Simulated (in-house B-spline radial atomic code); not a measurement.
# Dy⁶²⁺: excited configurations

Wanted: excitation energies of Dy⁶²⁺ as differences of total energies (ΔSCF).

The numbers are computed with in-house B-spline radial atomic code version 1 (Dirac-Hartree-Fock, average of configuration, Fermi nucleus, basis-set limit), except any that are marked as measured or tabulated.

### 1 What is computed

| Item | Value |
| --- | --- |
| element | dysprosium (Z = 66) |
| charge | +62 |
| electrons | 4 |
| configuration | [He] 2s2 |
| Hamiltonian | Dirac-Coulomb |
| nucleus | Fermi, rms radius 5.222 fm |

The outer shells:

[He] 2s2
```
[He] core
2s [↑↓]
```

Input settings:

```ini
Z = 66
electrons = 4.0
configuration = [He] 2s2
hamiltonian = dirac
method = hf
spin_polarised = False
nucleus = fermi
rms_radius = 5.2218
mass_number = 164
atomic_mass = 163.929180819
speed_of_light = 137.035999084
```

The reference is known from an earlier run: -5707.113640 hartree in all. Up to eight levels, counted from the top:

```tsv
orbital	occupation	energy (eV)	<r> (bohr)
1s1/2	2	-61149.5	0.02100
2s1/2	2	-14961.8	0.08504
```

### 2 Configuration [He] 2s1 6f1

Changes to the settings of step 1:

```diff
@@ -2,3 +2,3 @@
 electrons = 4.0
-configuration = [He] 2s2
+configuration = [He] 2s1 6f1
 hamiltonian = dirac
```

Results of the run (chosen fields of its result record, rounded):

```text
{
  "status": "converged",
  "iterations": 6,
  "energy [hartree]": {"total": -5212.74418617, "kinetic": 5950.46181963, "nuclear": -11242.3741998, "coulomb": 126.053702389, "exact_exchange": -46.8855083877},
  "breit [hartree]": {"gaunt": 4.523801, "retardation": -0.05458229, "frequency_dependence": 0.004814121},
  "qed [hartree]": {"self_energy": 8.01812, "uehling": -1.385575, "wichmann_kroll": 0.04593348},
  "recoil [hartree]": 0.01744416,
  "total_with_corrections [hartree]": -5201.57423107,
  "orbitals [hartree, bohr; first row names the columns]": [
    ["name", "occ", "eps", "<r>"],
    ["1s1/2", 2.0, -2259.696, 0.021003],
    ["2s1/2", 1.0, -558.73027, 0.084642],
    ["6f5/2", 0.42857, -55.548512, 0.75428],
    ["6f7/2", 0.57143, -55.382528, 0.75699]
  ],
  "sum_r [bohr^k]": {"-1": 170.3524, "1": 0.8824779, "2": 0.6575257},
  "energy_minus_base [hartree]": 494.369454,
  "energy_minus_base_with_corrections [hartree]": 493.418338
}
```

Wall time 0.22 s (1 thread, shared host).

energy_minus_base is the energy less that of the reference run.

Radial density 4πr²n(r) and radial functions P(r) = rR(r):

```tsv
r (bohr)	4πr²n	2s1/2	6f7/2
0.00172	10.26	0.8051	0.0000
0.00254	18.24	1.0661	0.0000
0.00373	30.55	1.3639	0.0000
0.00549	47.60	1.6660	0.0000
0.00808	66.34	1.8823	0.0001
0.0119	78.38	1.8515	0.0004
0.0175	72.50	1.3487	0.0017
0.0257	47.34	0.1883	0.0069
0.0379	21.29	-1.5535	0.0262
0.0557	13.53	-3.1502	0.0897
0.0820	12.73	-3.5194	0.2646
0.121	5.739	-2.3057	0.6095
0.177	1.413	-0.7960	0.8768
0.261	0.08732	-0.1067	0.2786
0.384	0.9305	-0.0038	-0.9604
0.565	0.001806	0.0000	-0.0269
0.832	2.135	0.0000	1.4604
1.22	0.2234	0.0000	0.4757
1.80	0.0002301	0.0000	0.0154
2.65	1.635e-09	0.0000	0.0000
```

On the record's full grid the radial density has clear maxima near r = 0.012, 0.38, 0.83 bohr.

X-ray form factor of the spherical density:

```tsv
sinθ/λ (1/Å)	f (electrons)
0	4.000
0.1	3.952
0.2	3.820
0.3	3.632
0.4	3.425
0.6	3.090
0.8	2.957
1	2.963
1.4	2.940
1.8	2.792
2.5	2.644
4	2.218
6	1.812
```

### 3 Configuration [He] 2s1 2p1

Changes to the settings of step 2:

```diff
@@ -2,3 +2,3 @@
 electrons = 4.0
-configuration = [He] 2s1 6f1
+configuration = [He] 2s1 2p1
 hamiltonian = dirac
```

Result record:

```text
{
  "status": "converged",
  "iterations": 6,
  "energy [hartree]": {"total": -5679.22198012, "kinetic": 6455.18553454, "nuclear": -12250.5773628, "coulomb": 165.053939934, "exact_exchange": -48.8840918007},
  "breit [hartree]": {"gaunt": 5.178594, "retardation": -0.1896972, "frequency_dependence": -0.02481822},
  "qed [hartree]": {"self_energy": 8.05678, "uehling": -1.38607, "wichmann_kroll": 0.04597219},
  "recoil [hartree]": 0.01776634,
  "total_with_corrections [hartree]": -5667.52345289,
  "orbitals [hartree, bohr; first row names the columns]": [
    ["name", "occ", "eps", "<r>"],
    ["1s1/2", 2.0, -2245.4267, 0.021018],
    ["2s1/2", 1.0, -550.25214, 0.085046],
    ["2p1/2", 0.33333, -543.98831, 0.07021],
    ["2p3/2", 0.66667, -510.92569, 0.076465]
  ],
  "sum_r [bohr^k]": {"-1": 185.6282, "1": 0.2014622, "2": 0.01648199},
  "energy_minus_base [hartree]": 27.8916602,
  "energy_minus_base_with_corrections [hartree]": 27.4691163
}
```

Run time: 0.33 s. Hardware: 1 thread, shared host.

### 4 [He] 2s1 4d1

Changes to the settings of step 3:

```diff
@@ -2,3 +2,3 @@
 electrons = 4.0
-configuration = [He] 2s1 2p1
+configuration = [He] 2s1 4d1
 hamiltonian = dirac
```

Result record:

```text
{
  "status": "converged",
  "iterations": 6,
  "energy [hartree]": {"total": -5283.0114495, "kinetic": 6022.96768466, "nuclear": -11391.6964705, "coulomb": 132.668137249, "exact_exchange": -46.9508009509},
  "breit [hartree]": {"gaunt": 4.529744, "retardation": -0.05588246, "frequency_dependence": 0.00518614},
  "qed [hartree]": {"self_energy": 8.018981, "uehling": -1.385493, "wichmann_kroll": 0.04593087},
  "recoil [hartree]": 0.0176793,
  "total_with_corrections [hartree]": -5271.83530379,
  "orbitals [hartree, bohr; first row names the columns]": [
    ["name", "occ", "eps", "<r>"],
    ["1s1/2", 2.0, -2257.4355, 0.021003],
    ["2s1/2", 1.0, -556.70204, 0.084673],
    ["4d3/2", 0.4, -126.42088, 0.32505],
    ["4d5/2", 0.6, -125.25445, 0.3288]
  ],
  "sum_r [bohr^k]": {"-1": 172.6149, "1": 0.4539814, "2": 0.1324175},
  "energy_minus_base [hartree]": 424.102191,
  "energy_minus_base_with_corrections [hartree]": 423.157265
}
```

Run time: 0.15 s. Hardware: 1 thread, shared host.

### 5 Run with [He] 2s1 4p1

Changes to the settings of step 4:

```diff
@@ -2,3 +2,3 @@
 electrons = 4.0
-configuration = [He] 2s1 4d1
+configuration = [He] 2s1 4p1
 hamiltonian = dirac
```

Result record:

```text
{
  "status": "converged",
  "iterations": 6,
  "energy [hartree]": {"total": -5285.58203961, "kinetic": 6030.17535105, "nuclear": -11401.291108, "coulomb": 132.553832298, "exact_exchange": -47.0201149823},
  "breit [hartree]": {"gaunt": 4.601166, "retardation": -0.07167262, "frequency_dependence": 0.001734685},
  "qed [hartree]": {"self_energy": 8.024915, "uehling": -1.385751, "wichmann_kroll": 0.04594252},
  "recoil [hartree]": 0.0175375,
  "total_with_corrections [hartree]": -5274.34816745,
  "orbitals [hartree, bohr; first row names the columns]": [
    ["name", "occ", "eps", "<r>"],
    ["1s1/2", 2.0, -2257.4179, 0.021004],
    ["2s1/2", 1.0, -556.92093, 0.084678],
    ["4p1/2", 0.33333, -131.00154, 0.34365],
    ["4p3/2", 0.66667, -126.93672, 0.35537]
  ],
  "sum_r [bohr^k]": {"-1": 172.7603, "1": 0.4781506, "2": 0.1502557},
  "energy_minus_base [hartree]": 421.531601,
  "energy_minus_base_with_corrections [hartree]": 420.644402
}
```

Wall time 0.15 s (1 thread, shared host).

### 6 Configuration [He] 2s1 5d1

Changes to the settings of step 5:

```diff
@@ -2,3 +2,3 @@
 electrons = 4.0
-configuration = [He] 2s1 4p1
+configuration = [He] 2s1 5d1
 hamiltonian = dirac
```

Result record:

```text
{
  "status": "converged",
  "iterations": 6,
  "energy [hartree]": {"total": -5237.66382643, "kinetic": 5976.4823292, "nuclear": -11295.6174251, "coulomb": 128.384242798, "exact_exchange": -46.9129733509},
  "breit [hartree]": {"gaunt": 4.526678, "retardation": -0.05521538, "frequency_dependence": 0.005016882},
  "qed [hartree]": {"self_energy": 8.018626, "uehling": -1.385539, "wichmann_kroll": 0.04593233},
  "recoil [hartree]": 0.01752755,
  "total_with_corrections [hartree]": -5226.49080062,
  "orbitals [hartree, bohr; first row names the columns]": [
    ["name", "occ", "eps", "<r>"],
    ["1s1/2", 2.0, -2258.8909, 0.021003],
    ["2s1/2", 1.0, -558.03742, 0.084654],
    ["5d3/2", 0.4, -80.731839, 0.53651],
    ["5d5/2", 0.6, -80.134315, 0.54105]
  ],
  "sum_r [bohr^k]": {"-1": 171.1592, "1": 0.6658922, "2": 0.3400519},
  "energy_minus_base [hartree]": 469.449814,
  "energy_minus_base_with_corrections [hartree]": 468.501769
}
```

It took 0.15 s on 1 thread, shared host.

### 7 Energies above the reference

| net move | configuration | energy above the reference (eV) | with Breit, QED, recoil (eV) | largest <r> (bohr) |
| --- | --- | --- | --- | --- |
| 2s → 2p | [He] 2s1 2p1 | 758.97 | 747.47 | 0.0850 |
| 2s → 4p | [He] 2s1 4p1 | 11470.5 | 11446.3 | 0.355 |
| 2s → 4d | [He] 2s1 4d1 | 11540.4 | 11514.7 | 0.329 |
| 2s → 5d | [He] 2s1 5d1 | 12774.4 | 12748.6 | 0.541 |
| 2s → 6f | [He] 2s1 6f1 | 13452.5 | 13426.6 | 0.757 |

Quantum defects of the promoted electron, δ = n − ζ/√(−2ε) with ζ = 63 and ε its orbital energy in hartree:

| promotion | δ |
| --- | --- |
| 2s → 4p | 0.067 |
| 2s → 4d | 0.027 |
| 2s → 5d | 0.031 |
| 2s → 6f | 0.018 |

The energies run from 758.97 eV (2s → 2p) to 13452.5 eV (2s → 6f). Of those tabulated, the defect is largest for 4p (0.07) and least for 6f (0.02); at this charge much of the defect is relativistic. These are averages over configurations, without correlation, not spectroscopic levels.
